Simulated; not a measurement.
# C3H7ClSi: a spread of methods and bases, part 2 of 2

Gaussian basis; the settings change from run to run.

### 7 LC-wPBE/cc-pVTZ-DK

Options: density fitting with def2-universal-jkfit, the search for lower states set to light.

File in.yaml:

```yaml
crystal:
  periodic: [false, false, false]
  atoms:
    - {symbol: C, position_ang: [-1.774050, -0.743994, -0.640418]}
    - {symbol: C, position_ang: [-0.623154, -0.963720, -0.016009]}
    - {symbol: C, position_ang: [0.685392, -0.350370, -0.383873]}
    - {symbol: Si, position_ang: [0.978644, 1.132940, 0.723066]}
    - {symbol: Cl, position_ang: [2.876861, 1.882465, 0.425854]}
    - {symbol: H, position_ang: [-2.696284, -1.197182, -0.297680]}
    - {symbol: H, position_ang: [-1.832141, -0.109908, -1.519815]}
    - {symbol: H, position_ang: [-0.619567, -1.603959, 0.863688]}
    - {symbol: H, position_ang: [1.513055, -1.053589, -0.254311]}
    - {symbol: H, position_ang: [0.692436, -0.008947, -1.422729]}
    - {symbol: H, position_ang: [0.864647, 0.752182, 2.151747]}
    - {symbol: H, position_ang: [0.011160, 2.208781, 0.404480]}
basis:
  gaussian: {orbitals: cc-pVTZ-DK, fitting: {mean_field: def2-universal-jkfit}}
hamiltonian: {xc: {name: LC-wPBE}}
scf: {lower_state_search: light}
```

Launch:

```console
dft run in.yaml --threads 4 --pin off --events-out ev --progress --plain --max-ram 10444MiB
```

Output (excerpt; [...] marks lines left out):

```text
Functional definition: LC-wPBE
  name "LC-wPBE"
  cite "Vydrov & Scuseria, J. Chem. Phys. 125, 234109 (2006) doi:10.1063/1.2409292"
  cite "Heyd & Scuseria, J. Chem. Phys. 120, 7274 (2004) doi:10.1063/1.1668634"
  cite "Ernzerhof & Perdew, J. Chem. Phys. 109, 3313 (1998) doi:10.1063/1.476928"
  cite "Perdew, Burke & Ernzerhof, Phys. Rev. Lett. 77, 3865 (1996) doi:10.1103/PhysRevLett.77.3865"
  parent pbe
[...]
607 factors; integrals over basis functions are off by at most 1.1e0 eV
607 factors; integrals over basis functions are off by at most 5.7e-5 eV
[...]
mean field -23676.84814275 eV, -870.1081205021 hartree, gradient 4.4e-5 eV, S^2 0.000000; 0 other end points of the search recorded, 0 dependent functions left out
reference -23676.84814276 eV, -870.1081205024 hartree; 28, 28 occupied and 228, 228 virtual orbitals, 607 factors
Total energy: -23676.84814276 eV, -870.1081205024 hartree
Relativity: scalar
```

Run time: 1.6 s. Hardware: 4 threads of Intel Xeon 6975P-C, shared host.

### 8 B97M-V/6-31G

Options: the search for lower states set to full.

Changes to in.yaml since step 7:

```diff
@@ -16,4 +16,5 @@
 basis:
-  gaussian: {orbitals: cc-pVTZ-DK, fitting: {mean_field: def2-universal-jkfit}}
-hamiltonian: {xc: {name: LC-wPBE}}
-scf: {lower_state_search: light}
+  gaussian: {orbitals: 6-31G}
+hamiltonian: {xc: {name: B97M-V}}
+scf: {lower_state_search: full}
+output: {forces: true}
```

Same command.

Output (excerpt; [...] marks lines left out):

```text
Functional definition: B97M-V
  name "B97M-V"
  cite "Mardirossian & Head-Gordon, J. Chem. Phys. 142, 074111 (2015) doi:10.1063/1.4907719"
  cite "Becke, J. Chem. Phys. 107, 8554 (1997) doi:10.1063/1.475007"
  cite "Vydrov & Van Voorhis, J. Chem. Phys. 133, 244103 (2010) doi:10.1063/1.3521275"
  # Of w^i u^j: cxij and so on, Table III.
[...]
  gx(w, u) = cx00 + cx01*u + cx02*u^2 + (cx10 + cx11*u)*w
  gss(w, u) = css00 + css02*u^2 + css10*w + (css32*w^3 + css42*w^4)*u^2
  gos(w, u) = cos00 + cos01*u + cos03*u^3 + cos10*w + cos32*w^3*u^2
[...]
      + integral(e_c_pw_mod_opposite_spin*gos(b97_w_opposite, b97_u_opposite)) + vv10(b, c)
885 factors; integrals over basis functions are off by at most 2.4e-4 eV
[...]
mean field -23617.90351857 eV, -867.9419455174 hartree, gradient 1.2e-5 eV, S^2 0.000000; 0 other end points of the search recorded, 0 dependent functions left out
[...]
Atom 2 at     0.685392    -0.350370    -0.383873 Å, force     0.019191    -0.421176    -0.335180 eV/Å
Atom 3 at     0.978644     1.132940     0.723066 Å, force    -1.688679    -0.340750     0.529596 eV/Å
Atom 4 at     2.876861     1.882465     0.425854 Å, force     2.089015     0.825792    -0.324766 eV/Å
Atom 5 at    -2.696284    -1.197182    -0.297680 Å, force     0.022947     0.058218    -0.077114 eV/Å
Atom 6 at    -1.832141    -0.109908    -1.519815 Å, force    -0.047115    -0.043440     0.022603 eV/Å
Atom 7 at    -0.619567    -1.603959     0.863688 Å, force     0.065548     0.005861    -0.006774 eV/Å
Atom 8 at     1.513055    -1.053589    -0.254311 Å, force    -0.001261    -0.016343    -0.077339 eV/Å
Atom 9 at     0.692436    -0.008947    -1.422729 Å, force     0.009440    -0.064985    -0.028636 eV/Å
Atom 10 at     0.864647     0.752182     2.151747 Å, force    -0.057139    -0.076655     0.266550 eV/Å
Atom 11 at     0.011160     2.208781     0.404480 Å, force    -0.201166     0.189684    -0.042129 eV/Å
Dipole moment:    -0.439098    -0.326968    -0.036819 e Å
```

Run time: 1.9 s. Hardware: 4 threads of Intel Xeon 6975P-C, shared host.

Largest force 2.270 eV/Å, dipole 2.64 D.

### 9 PBE/def2-TZVP

Set apart from the defaults: high accuracy.

Changes to in.yaml since step 8:

```diff
@@ -16,5 +16,5 @@
 basis:
-  gaussian: {orbitals: 6-31G}
-hamiltonian: {xc: {name: B97M-V}}
-scf: {lower_state_search: full}
+  gaussian: {orbitals: def2-TZVP}
+hamiltonian: {xc: {name: PBE}}
+accuracy: high
 output: {forces: true}
```

Same command.

Output (excerpt; [...] marks lines left out):

```text
Functional definition: PBE
  name "PBE"
  cite "Perdew, Burke & Ernzerhof, Phys. Rev. Lett. 77, 3865 (1996) doi:10.1103/PhysRevLett.77.3865"
  parent pbe
[...]
3837 factors; integrals over basis functions are off by at most 3.2e-8 eV
[...]
mean field -23614.34864338 eV, -867.8113062637 hartree, gradient 3.3e-8 eV, S^2 0.000000; 0 other end points of the search recorded, 0 dependent functions left out
[...]
reference -23614.34864756 eV, -867.8113064175 hartree; 28, 28 occupied and 181, 181 virtual orbitals, 3837 factors
Total energy: -23614.34864756 eV, -867.8113064175 hartree
Atom 0 at    -1.774050    -0.743994    -0.640418 Å, force    -0.343071     0.044296    -0.163662 eV/Å
Atom 1 at    -0.623154    -0.963720    -0.016009 Å, force     0.340328    -0.036105     0.129350 eV/Å
Atom 2 at     0.685392    -0.350370    -0.383873 Å, force    -0.048598    -0.062363     0.007955 eV/Å
Atom 3 at     0.978644     1.132940     0.723066 Å, force    -0.030985     0.023043     0.048869 eV/Å
Atom 4 at     2.876861     1.882465     0.425854 Å, force     0.274907     0.123337    -0.031398 eV/Å
Atom 5 at    -2.696284    -1.197182    -0.297680 Å, force    -0.227039    -0.099338     0.064387 eV/Å
Atom 6 at    -1.832141    -0.109908    -1.519815 Å, force    -0.031735     0.143843    -0.208359 eV/Å
Atom 7 at    -0.619567    -1.603959     0.863688 Å, force     0.011939    -0.152022     0.212932 eV/Å
Atom 8 at     1.513055    -1.053589    -0.254311 Å, force     0.195787    -0.142557     0.031887 eV/Å
Atom 9 at     0.692436    -0.008947    -1.422729 Å, force     0.009351     0.081273    -0.228867 eV/Å
Atom 10 at     0.864647     0.752182     2.151747 Å, force    -0.024736    -0.045977     0.171254 eV/Å
Atom 11 at     0.011160     2.208781     0.404480 Å, force    -0.126147     0.122569    -0.034348 eV/Å
Dipole moment:    -0.214689    -0.220071    -0.050884 e Å
```

It took 6.5 s on 4 threads of Intel Xeon 6975P-C, shared host; peak memory 1.1 GiB.

Largest force 0.383 eV/Å, dipole 1.50 D.

### 10 SVWN5/cc-pVTZ-DK

Set apart from the defaults: the search for lower states set to off.

Changes to in.yaml since step 9:

```diff
@@ -16,5 +16,5 @@
 basis:
-  gaussian: {orbitals: def2-TZVP}
-hamiltonian: {xc: {name: PBE}}
-accuracy: high
+  gaussian: {orbitals: cc-pVTZ-DK}
+hamiltonian: {xc: {name: SVWN5}}
+scf: {lower_state_search: off}
 output: {forces: true}
```

Launched as before.

Output (excerpt; [...] marks lines left out):

```text
Functional definition: SVWN5
  name "SVWN5"
  cite "Dirac, Proc. Camb. Phil. Soc. 26, 376 (1930) doi:10.1017/S0305004100016108"
  cite "Slater, Phys. Rev. 81, 385 (1951) doi:10.1103/PhysRev.81.385"
  cite "Vosko, Wilk & Nusair, Can. J. Phys. 58, 1200 (1980) doi:10.1139/p80-159"
[...]
1462 factors; their error is unknown
[...]
mean field -23581.59970003 eV, -866.6078047937 hartree, gradient 3.0e-6 eV, S^2 0.000000; 0 other end points of the search recorded, 0 dependent functions left out
[...]
reference -23581.59974046 eV, -866.6078062797 hartree; 28, 28 occupied and 228, 228 virtual orbitals, 1462 factors
Total energy: -23581.59974046 eV, -866.6078062797 hartree
Relativity: scalar
Atom 0 at    -1.774050    -0.743994    -0.640418 Å, force     0.230524    -0.032489     0.129346 eV/Å
Atom 1 at    -0.623154    -0.963720    -0.016009 Å, force     0.318689     0.359844    -0.258573 eV/Å
[...]
Atom 4 at     2.876861     1.882465     0.425854 Å, force     0.057912     0.017979    -0.011350 eV/Å
Atom 5 at    -2.696284    -1.197182    -0.297680 Å, force    -0.258837    -0.136667     0.103724 eV/Å
Atom 6 at    -1.832141    -0.109908    -1.519815 Å, force     0.013895     0.194376    -0.261764 eV/Å
Atom 7 at    -0.619567    -1.603959     0.863688 Å, force     0.011993    -0.185477     0.266237 eV/Å
Atom 8 at     1.513055    -1.053589    -0.254311 Å, force     0.230666    -0.153295     0.055259 eV/Å
Atom 9 at     0.692436    -0.008947    -1.422729 Å, force    -0.013545     0.112756    -0.271925 eV/Å
Atom 10 at     0.864647     0.752182     2.151747 Å, force    -0.015716    -0.066514     0.207782 eV/Å
Atom 11 at     0.011160     2.208781     0.404480 Å, force    -0.147829     0.151154    -0.059957 eV/Å
Dipole moment:    -0.238700    -0.226638    -0.046932 e Å
Checks for a lower state left out: stability, starts, cluster_reference, orbital_swaps, neighbouring_geometries, increment
```

It took 1.1 s on 4 threads of Intel Xeon 6975P-C, shared host.

Largest force 0.558 eV/Å, dipole 1.60 D.

### 11 All runs side by side

| level | charge | multiplicity | geometry | functions | energy (eV) | time |
| --- | --- | --- | --- | --- | --- | --- |
| B2GP-PLYP/def2-TZVP | 0 | 1 | relaxed | 209 | -23615.044 | 3.4 s |
| wB97X/6-31G* | 0 | 1 | relaxed | 97 | -23624.243 | 1.8 s |
| PBE0/def2-TZVPP | 0 | 1 | relaxed | 275 | -23617.037 | 1.4 s |
| rPW86-PBE/x2c-TZVPPall | 0 | 1 | relaxed | 275 | -23711.247 | 3.5 s |
| PBE0/def2-mTZVP | 0 | 1 | relaxed | 122 | -23615.971 | 2.1 s |
| LC-wPBE/cc-pVTZ-DK | 0 | 1 | relaxed | 256 | -23676.848 | 1.6 s |
| B97M-V/6-31G | 0 | 1 | relaxed | 67 | -23617.904 | 1.9 s |
| PBE/def2-TZVP | 0 | 1 | relaxed | 209 | -23614.349 | 6.5 s |
| SVWN5/cc-pVTZ-DK | 0 | 1 | relaxed | 256 | -23581.600 | 1.1 s |

### 12 What came out

This closing draws on all 2 parts.

```
                                         quantity                    value
                                             runs                        9
                                         quickest  SVWN5/cc-pVTZ-DK, 1.1 s
                                          slowest     PBE/def2-TZVP, 6.5 s
spread of total energies, same state and geometry                 129.6 eV
                  dipole, same state and geometry           1.46 to 2.64 D
```

What this shows: Run time spans a factor of 6, from SVWN5/cc-pVTZ-DK to PBE/def2-TZVP. The jobs differ in tasks and options as well as level. The totals spread over 130 eV; they can't be compared across methods or bases. Some of these runs are scalar-relativistic and others not, which shifts the totals of all-electron atoms past neon by several eV an atom and more; core potentials, where a basis has them, take the core out of the total altogether. At the PBE0-D4/def2-TZVP geometry and in the same state, the sound runs without point charges leave forces up to 2.27 eV/Å (B97M-V/6-31G). At that geometry and state the dipole changes by 81 % between the lowest and highest value.
